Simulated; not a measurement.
# Li in [He] 2s1: an all-electron calculation

Aim: the levels, the sizes of the orbitals and the parts of the energy of neutral lithium.

Method: non-relativistic Kohn-Sham, PBE, spin-polarised, spherical densities, point nucleus; open shells are filled with parallel spins first. Code: a radial shooting solver on a logarithmic mesh, Libxc functionals.

**The experiment to reproduce.**

NIST reports: ionisation energy of Li 5.39171 eV.

The results are compared with them further down.

## (1) Starting point

```
element       : lithium (Z = 3)
charge        : 0
electrons     : 3
configuration : [He] 2s1
```

The outer shells:

Li
```
[He] core
2s [↑ ]
```

In the logs a row gives level, spin channel, occupation and eigenvalue; Etot, Ekin, Encl (electron-nucleus), Eh (Hartree) and Exc are energies, all in hartree; err is the last residual, it the number of iterations.

## (2) The run

Input:

```text
Z 3
configuration [He] 2s1
relativity non-relativistic
functional pbe,pbe
spin polarised
nucleus point
```

The run is started by

```console
python run_ks.py task.json out
```

The same process makes all the runs of this session.

Output:

```text
1s      1   1.0000          -1.90129342
2s      1   1.0000          -0.11861924
1s      2   1.0000          -1.89298193
2s      2   0.0000          -0.00373716
Etot -7.462180386732936
Ekin 7.41580136406783
Encl -17.126957173908163
Eh 4.051286351251839
Exc -1.8023109281444425
err 3.2840229181005346e-10
it 17
```

Wall time 0.1 s (1 thread of Arm Neoverse N1, shared host); peak memory 0.23 GiB.

Residual by iteration: 4.5e-01, 3.0e-01, 1.5e-02, 5.7e-03, 1.3e-03, 2.2e-04, 4.7e-05, 2.3e-05, 3.6e-06, 5.3e-07, 9.3e-08, 3.1e-08, 1.7e-08, 8.6e-09, 2.4e-09, 3.3e-10, 3.3e-10.

## (3) Shells

Sizes of the orbitals, from the radial functions (bohr):

```csv
level,occupation,energy (eV),<r>,outermost maximum (interpolated),90 % within,nodes
1s up,1,-51.737,0.5819,0.361,1.06,0
1s down,1,-51.511,0.5816,0.361,1.06,0
2s up,1,-3.228,3.790,3.07,5.94,1
```

Radial density 4πr²ρ:

```csv
r (bohr),4πr²ρ (e/bohr)
0.0167,0.04434
0.0230,0.08095
0.0314,0.1436
0.0432,0.2536
0.0595,0.4361
0.0814,0.7145
0.112,1.129
0.154,1.669
0.211,2.243
0.290,2.701
0.400,2.780
0.546,2.346
0.752,1.512
1.04,0.6999
1.41,0.2702
1.95,0.2016
2.68,0.2753
3.67,0.2612
5.05,0.1359
6.95,0.03650
9.50,0.004568
```

Electron localisation function: r (bohr), ELF and a bar.

```
   0.0167  1.00 ##############################
   0.0230  1.00 ##############################
   0.0314  1.00 ##############################
   0.0432  1.00 ##############################
   0.0595  1.00 ##############################
   0.0814  1.00 ##############################
    0.112  1.00 ##############################
    0.154  1.00 ##############################
    0.211  1.00 ##############################
    0.290  1.00 ##############################
    0.400  1.00 ##############################
    0.546  1.00 ##############################
    0.752  1.00 ##############################
     1.04  0.72 #####################
     1.41  0.04 #
     1.95  0.22 ######
     2.68  0.99 ##############################
     3.67  1.00 ##############################
     5.05  1.00 ##############################
     6.95  1.00 ##############################
     9.50  1.00 ##############################
```

Radial Coulomb (F) and exchange (G) integrals, eV:

```csv
integral,shells,value
F0,"2s, 2s",6.513
F0,"2s, 1s",9.059
G0,"2s, 1s",0.496
F0,"1s, 1s",44.425
```

X-ray form factor f at sin θ/λ (1/Å): 0.05: 2.72, 0.15: 1.91, 0.25: 1.62, 0.4: 1.26, 0.6: 0.82, 1: 0.32, 1.5: 0.11.

## (4) Results

| quantity | value |
| --- | --- |
| total energy | -7.46218 hartree |
| exchange-correlation share of it | 24.15 % |
| −T/E | 0.9938 |
| highest occupied level | 2s up, -3.228 eV |
| most extended occupied level | 2s up, <r> = 3.79 bohr |
| radius at density 0.001 e/bohr³ | 4.16 bohr |
| maxima of the radial density | 2 |
| ionisation energy, NIST | 5.392 (exp.) eV |

**Reading.** 2 principal shells are occupied and 2 maxima appear in the radial density. The ratio −T/E is 0.9938; for a non-relativistic Coulomb system it is 1 up to the kinetic part of correlation. Minus the highest eigenvalue, 3.228 eV, is 60 % of the tabulated ionisation energy (5.392 eV); the potential of a semilocal functional falls off too fast, so its top eigenvalue is too shallow. 
